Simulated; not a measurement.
# Cl₂FH₃OSi₂: one molecule under many settings, part 2 of 2

Gaussian basis; the settings change from run to run. The steps go on from the part before.

### 7 wB97M-V/def2-TZVPP

This run has charge +1, multiplicity 2, high accuracy.

in.yaml reads:

```yaml
crystal:
  periodic: [false, false, false]
  atoms:
    - {symbol: O, position_ang: [-0.993191, 1.699581, 0.460124]}
    - {symbol: Si, position_ang: [0.433829, 0.902397, 0.410349]}
    - {symbol: Cl, position_ang: [1.643452, 1.576524, -1.107053]}
    - {symbol: Si, position_ang: [0.028624, -1.361645, -0.063509]}
    - {symbol: F, position_ang: [1.349350, -2.103470, -0.556377]}
    - {symbol: Cl, position_ang: [-1.326436, -1.343647, -1.607669]}
    - {symbol: H, position_ang: [-1.594541, 1.582904, -0.279327]}
    - {symbol: H, position_ang: [1.102489, 1.177513, 1.698954]}
    - {symbol: H, position_ang: [-0.555075, -2.176357, 1.027308]}
basis:
  gaussian: {orbitals: def2-TZVPP}
total_charge: 1
magnetization: {spin_polarized: true, initial_magnetization: 1}
hamiltonian: {xc: {name: wB97M-V}}
accuracy: high
output: {forces: true}
```

Command:

```console
$ dft run in.yaml --threads 4 --pin off --events-out ev --progress --plain --max-ram 10444MiB
```

What it wrote:

```text
Functional definition: wB97M-V
  name "wB97M-V"
  cite "Mardirossian & Head-Gordon, J. Chem. Phys. 144, 214110 (2016) doi:10.1063/1.4952647"
  cite "Becke, J. Chem. Phys. 107, 8554 (1997) doi:10.1063/1.475007"
  cite "Vydrov & Van Voorhis, J. Chem. Phys. 133, 244103 (2010) doi:10.1063/1.3521275"
  # Of w^i u^j: cxij and so on, Table III.
  parameter omega = 0.3/bohr
  parameter cx = 0.15
  parameter cx01 = 1.007
  parameter cx10 = 0.259
  parameter css00 = 0.443
  parameter css04 = -1.437
  parameter css10 = -4.535
  parameter css20 = -3.390
  parameter css43 = 4.278
  parameter cos00 = 1.000
  parameter cos10 = 1.358
  parameter cos20 = 2.924
  parameter cos21 = -8.812
  parameter cos60 = -1.390
  parameter cos61 = 9.142
  parameter b = 6.0
  parameter c = 0.01
  gx(w, u) = 1 - cx + cx01*u + cx10*w
  gss(w, u) = css00 + css04*u^4 + css10*w + css20*w^2 + css43*w^4*u^3
  gos(w, u) = cos00 + cos10*w + (cos20 + cos21*u)*w^2 + (cos60 + cos61*u)*w^6
  exchange = spin_sum(e_x_unif_sr(omega)*gx(b97_w, b97_u_x)) + cx*exact_x_sr(omega) + exact_x_lr(omega)
  correlation = spin_sum(e_c_pw_mod_same_spin*gss(b97_w, b97_u_same))
      + integral(e_c_pw_mod_opposite_spin*gos(b97_w_opposite, b97_u_opposite)) + vv10(b, c)
4502 factors; integrals over basis functions are off by at most 2.7e-8 eV
570 factors; integrals over basis functions are off by at most 1.8e-9 eV
mean field evaluation 1: about -45599.2763 eV, gradient 5.5e1 eV
mean field evaluation 2: about -45588.8131 eV, gradient 7.8e1 eV
mean field evaluation 4: about -45608.8219 eV, gradient 3.7e0 eV
mean field evaluation 8: about -45609.0233 eV, gradient 4.0e-1 eV
mean field evaluation 16: about -45609.0253 eV, gradient 1.1e-2 eV
mean field evaluation 32: about -45609.0254 eV, gradient 1.6e-5 eV
mean field -45609.02535997 eV, -1676.1007670713 hartree, gradient 5.7e-8 eV, S^2 0.755670; 2 other end points of the search recorded, 0 dependent functions left out
the calculation of the forces begins
reference -45609.02536513 eV, -1676.1007672607 hartree; 41, 40 occupied and 231, 232 virtual orbitals, 4502 factors
Total energy: -45609.02536513 eV, -1676.1007672607 hartree
Atom 0 at    -0.993191     1.699581     0.460124 Å, force     0.705628    -1.335919    -0.033787 eV/Å
Atom 1 at     0.433829     0.902397     0.410349 Å, force     0.359469     3.868326    -0.085410 eV/Å
Atom 2 at     1.643452     1.576524    -1.107053 Å, force    -0.563290    -0.861729     0.572843 eV/Å
Atom 3 at     0.028624    -1.361645    -0.063509 Å, force    -0.492175    -3.330135    -1.933607 eV/Å
Atom 4 at     1.349350    -2.103470    -0.556377 Å, force    -0.499622     0.894567     0.433831 eV/Å
Atom 5 at    -1.326436    -1.343647    -1.607669 Å, force     0.728295     0.444029     0.839685 eV/Å
Atom 6 at    -1.594541     1.582904    -0.279327 Å, force    -0.346418     0.344165    -0.155562 eV/Å
Atom 7 at     1.102489     1.177513     1.698954 Å, force     0.005784    -0.580268     0.026884 eV/Å
Atom 8 at    -0.555075    -2.176357     1.027308 Å, force     0.102330     0.556963     0.335123 eV/Å
Dipole moment:    -0.268082     0.047135     0.484871 e Å
```

Run time: 3.3 min. Hardware: 4 threads of Arm Neoverse V2, shared host; peak memory 3.8 GiB.

Largest force 3.886 eV/Å, ⟨S²⟩ 0.756.

### 8 r2SCAN50/6-31++G**

This run has charge +1, multiplicity 2, restricted open-shell orbitals, atoms shaken by 0.08 Å, D4 dispersion, the search for lower states set to light.

in.yaml reads:

```yaml
crystal:
  periodic: [false, false, false]
  atoms:
    - {symbol: O, position_ang: [-0.984464, 1.614326, 0.458238]}
    - {symbol: Si, position_ang: [0.408034, 0.803581, 0.407429]}
    - {symbol: Cl, position_ang: [1.620543, 1.616651, -1.077845]}
    - {symbol: Si, position_ang: [-0.072704, -1.319979, -0.013154]}
    - {symbol: F, position_ang: [1.412198, -2.162775, -0.542539]}
    - {symbol: Cl, position_ang: [-1.332854, -1.376033, -1.652095]}
    - {symbol: H, position_ang: [-1.708408, 1.445734, -0.238804]}
    - {symbol: H, position_ang: [1.106667, 1.173758, 1.792563]}
    - {symbol: H, position_ang: [-0.679433, -1.953212, 0.953102]}
basis:
  gaussian: {orbitals: "6-31++G**"}
total_charge: 1
magnetization: {spin_polarized: false, initial_magnetization: 1}
hamiltonian: {xc: {name: r2SCAN50}, dispersion: d4}
scf: {lower_state_search: light}
```

The command is unchanged.

What it wrote, shortened:

```text
Functional definition: r2SCAN50
  name "r2SCAN50"
  cite "Bursch, Neugebauer, Ehlert & Grimme, J. Chem. Phys. 156, 134105 (2022) doi:10.1063/5.0086040"
  cite "Furness, Kaplan, Ning, Perdew & Sun, J. Phys. Chem. Lett. 11, 8208 (2020) doi:10.1021/acs.jpclett.0c02405"
  cite "Furness, Kaplan, Ning, Perdew & Sun, J. Phys. Chem. Lett. 11, 9248 (2020) doi:10.1021/acs.jpclett.0c03077"
  parent r2scan
[...]
1253 factors; integrals over basis functions are off by at most 9.5e-4 eV
[...]
mean field -45597.87470345 eV, -1675.6909880021 hartree, gradient 5.1e-5 eV, S^2 0.750000; 4 other end points of the search recorded, 0 dependent functions left out
reference -45597.87473319 eV, -1675.6909890953 hartree; 41, 40 occupied and 107, 108 virtual orbitals, 1253 factors
Total energy: -45597.96795095 eV, -1675.6944147846 hartree
```

It took 15 s on 4 threads of Arm Neoverse V2, shared host; peak memory 0.72 GiB.

### 9 revPBE0/pcseg-2

Options: charge +1, multiplicity 2, restricted open-shell orbitals, atoms shaken by 0.08 Å, D3(BJ) dispersion, relativity set to none.

in.yaml reads:

```yaml
crystal:
  periodic: [false, false, false]
  atoms:
    - {symbol: O, position_ang: [-1.052301, 1.665392, 0.455564]}
    - {symbol: Si, position_ang: [0.375730, 0.802488, 0.278483]}
    - {symbol: Cl, position_ang: [1.462378, 1.504863, -1.090999]}
    - {symbol: Si, position_ang: [0.037695, -1.379733, -0.001814]}
    - {symbol: F, position_ang: [1.301482, -2.109199, -0.463195]}
    - {symbol: Cl, position_ang: [-1.418968, -1.311519, -1.683091]}
    - {symbol: H, position_ang: [-1.674053, 1.580909, -0.306787]}
    - {symbol: H, position_ang: [1.152233, 1.212435, 1.660490]}
    - {symbol: H, position_ang: [-0.608282, -2.206507, 0.857540]}
basis:
  gaussian: {orbitals: pcseg-2}
total_charge: 1
magnetization: {spin_polarized: false, initial_magnetization: 1}
hamiltonian: {xc: {name: revPBE0}, dispersion: d3bj, pseudopotentials: {relativity: none}}
output: {forces: true}
```

Launched as before.

What it wrote, shortened:

```text
Functional definition: revPBE0
  name "revPBE0"
  cite "Zhang & Yang, Phys. Rev. Lett. 80, 890 (1998) doi:10.1103/PhysRevLett.80.890"
  cite "Adamo & Barone, J. Chem. Phys. 110, 6158 (1999) doi:10.1063/1.478522"
  cite "Perdew, Burke & Ernzerhof, Phys. Rev. Lett. 77, 3865 (1996) doi:10.1103/PhysRevLett.77.3865"
[...]
1601 factors; their error is unknown
[...]
mean field -45602.15880411 eV, -1675.8484257976 hartree, gradient 3.8e-5 eV, S^2 0.750000; 4 other end points of the search recorded, 0 dependent functions left out
[...]
reference -45602.15885026 eV, -1675.8484274934 hartree; 41, 40 occupied and 197, 198 virtual orbitals, 1601 factors
Total energy: -45602.76392691 eV, -1675.8706636502 hartree
Atom 0 at    -1.052301     1.665392     0.455564 Å, force     0.531660    -1.956192    -1.155130 eV/Å
Atom 1 at     0.375730     0.802488     0.278483 Å, force    -2.223854     4.278459     3.987302 eV/Å
Atom 2 at     1.462378     1.504863    -1.090999 Å, force     2.083159     0.781128    -2.649174 eV/Å
Atom 3 at     0.037695    -1.379733    -0.001814 Å, force    -2.062229    -1.488882    -3.746642 eV/Å
Atom 4 at     1.301482    -2.109199    -0.463195 Å, force     1.532774    -0.216327    -0.478106 eV/Å
Atom 5 at    -1.418968    -1.311519    -1.683091 Å, force     1.657959     0.320108     1.748446 eV/Å
Atom 6 at    -1.674053     1.580909    -0.306787 Å, force     0.521790     0.475713     0.932003 eV/Å
Atom 7 at     1.152233     1.212435     1.660490 Å, force    -0.632678    -0.974246    -1.006499 eV/Å
Atom 8 at    -0.608282    -2.206507     0.857540 Å, force    -1.408580    -1.219760     2.367801 eV/Å
Dipole moment:    -0.031864     0.076656     0.465442 e Å
```

Run time: 14 s. Hardware: 4 threads of Arm Neoverse V2, shared host; peak memory 1.2 GiB.

Largest force 6.257 eV/Å.

### 10 revPBE0/cc-pVTZ-DK

Options: density fitting with cc-pVTZ-jkfit, finite nuclei, the search for lower states set to off.

in.yaml reads:

```yaml
crystal:
  periodic: [false, false, false]
  atoms:
    - {symbol: O, position_ang: [-0.993191, 1.699581, 0.460124]}
    - {symbol: Si, position_ang: [0.433829, 0.902397, 0.410349]}
    - {symbol: Cl, position_ang: [1.643452, 1.576524, -1.107053]}
    - {symbol: Si, position_ang: [0.028624, -1.361645, -0.063509]}
    - {symbol: F, position_ang: [1.349350, -2.103470, -0.556377]}
    - {symbol: Cl, position_ang: [-1.326436, -1.343647, -1.607669]}
    - {symbol: H, position_ang: [-1.594541, 1.582904, -0.279327]}
    - {symbol: H, position_ang: [1.102489, 1.177513, 1.698954]}
    - {symbol: H, position_ang: [-0.555075, -2.176357, 1.027308]}
basis:
  gaussian: {orbitals: cc-pVTZ-DK, fitting: {mean_field: cc-pVTZ-jkfit}, nuclear_model: gaussian}
hamiltonian: {xc: {name: revPBE0}}
scf: {lower_state_search: off}
```

The command is unchanged.

What it wrote, shortened:

```text
Functional definition: revPBE0
  name "revPBE0"
  cite "Zhang & Yang, Phys. Rev. Lett. 80, 890 (1998) doi:10.1103/PhysRevLett.80.890"
  cite "Adamo & Barone, J. Chem. Phys. 110, 6158 (1999) doi:10.1063/1.478522"
  cite "Perdew, Burke & Ernzerhof, Phys. Rev. Lett. 77, 3865 (1996) doi:10.1103/PhysRevLett.77.3865"
[...]
732 factors; integrals over basis functions are off by at most 8.4e-1 eV
[...]
mean field -45727.43613235 eV, -1680.4522826946 hartree, gradient 4.5e-6 eV, S^2 0.000000; 0 other end points of the search recorded, 0 dependent functions left out
reference -45727.43617310 eV, -1680.4522841920 hartree; 41, 41 occupied and 197, 197 virtual orbitals, 732 factors
Total energy: -45727.43617310 eV, -1680.4522841920 hartree
Relativity: scalar
Checks for a lower state left out: stability, starts, cluster_reference, orbital_swaps, neighbouring_geometries, increment
```

Run time: 2.1 s. Hardware: 4 threads of Arm Neoverse V2, shared host.

### 11 All runs side by side

| level | charge | multiplicity | geometry | functions | energy (eV) | time |
| --- | --- | --- | --- | --- | --- | --- |
| B2PLYP/def2-TZVPP | -1 | 2 | relaxed | 272 | -45605.780 | 69 s |
| B97M-V/6-31++G** | 0 | 1 | scaled | 148 | -45705.837 | 9 s |
| PBE0-DH/6-31++G** | 0 | 3 | shaken | 148 | -45588.808 | 13 s |
| rPW86-PBE/aug-pcseg-2 | 0 | 3 | shaken | 361 | -45663.613 | 1.9 min |
| LC-wPBE/aug-cc-pVDZ | 0 | 1 | shaken | 181 | -45701.359 | 4.2 s |
| wB97M-V/def2-TZVPP | 1 | 2 | relaxed | 272 | -45609.025 | 3.3 min |
| r2SCAN50/6-31++G** | 1 | 2 | shaken | 148 | -45597.968 | 15 s |
| revPBE0/pcseg-2 | 1 | 2 | shaken | 238 | -45602.764 | 14 s |
| revPBE0/cc-pVTZ-DK | 0 | 1 | relaxed | 238 | -45727.436 | 2.1 s |

### 12 Summary of results

The summary covers parts 1 to 2.

```
quantity                        value
    runs                            9
quickest    revPBE0/cc-pVTZ-DK, 2.1 s
 slowest  wB97M-V/def2-TZVPP, 3.3 min
```

The runs differ in state or geometry as well as level, so their energies can't be set against each other. wB97M-V/def2-TZVPP took 94 times as long as revPBE0/cc-pVTZ-DK. The jobs differ in tasks and options as well as level.
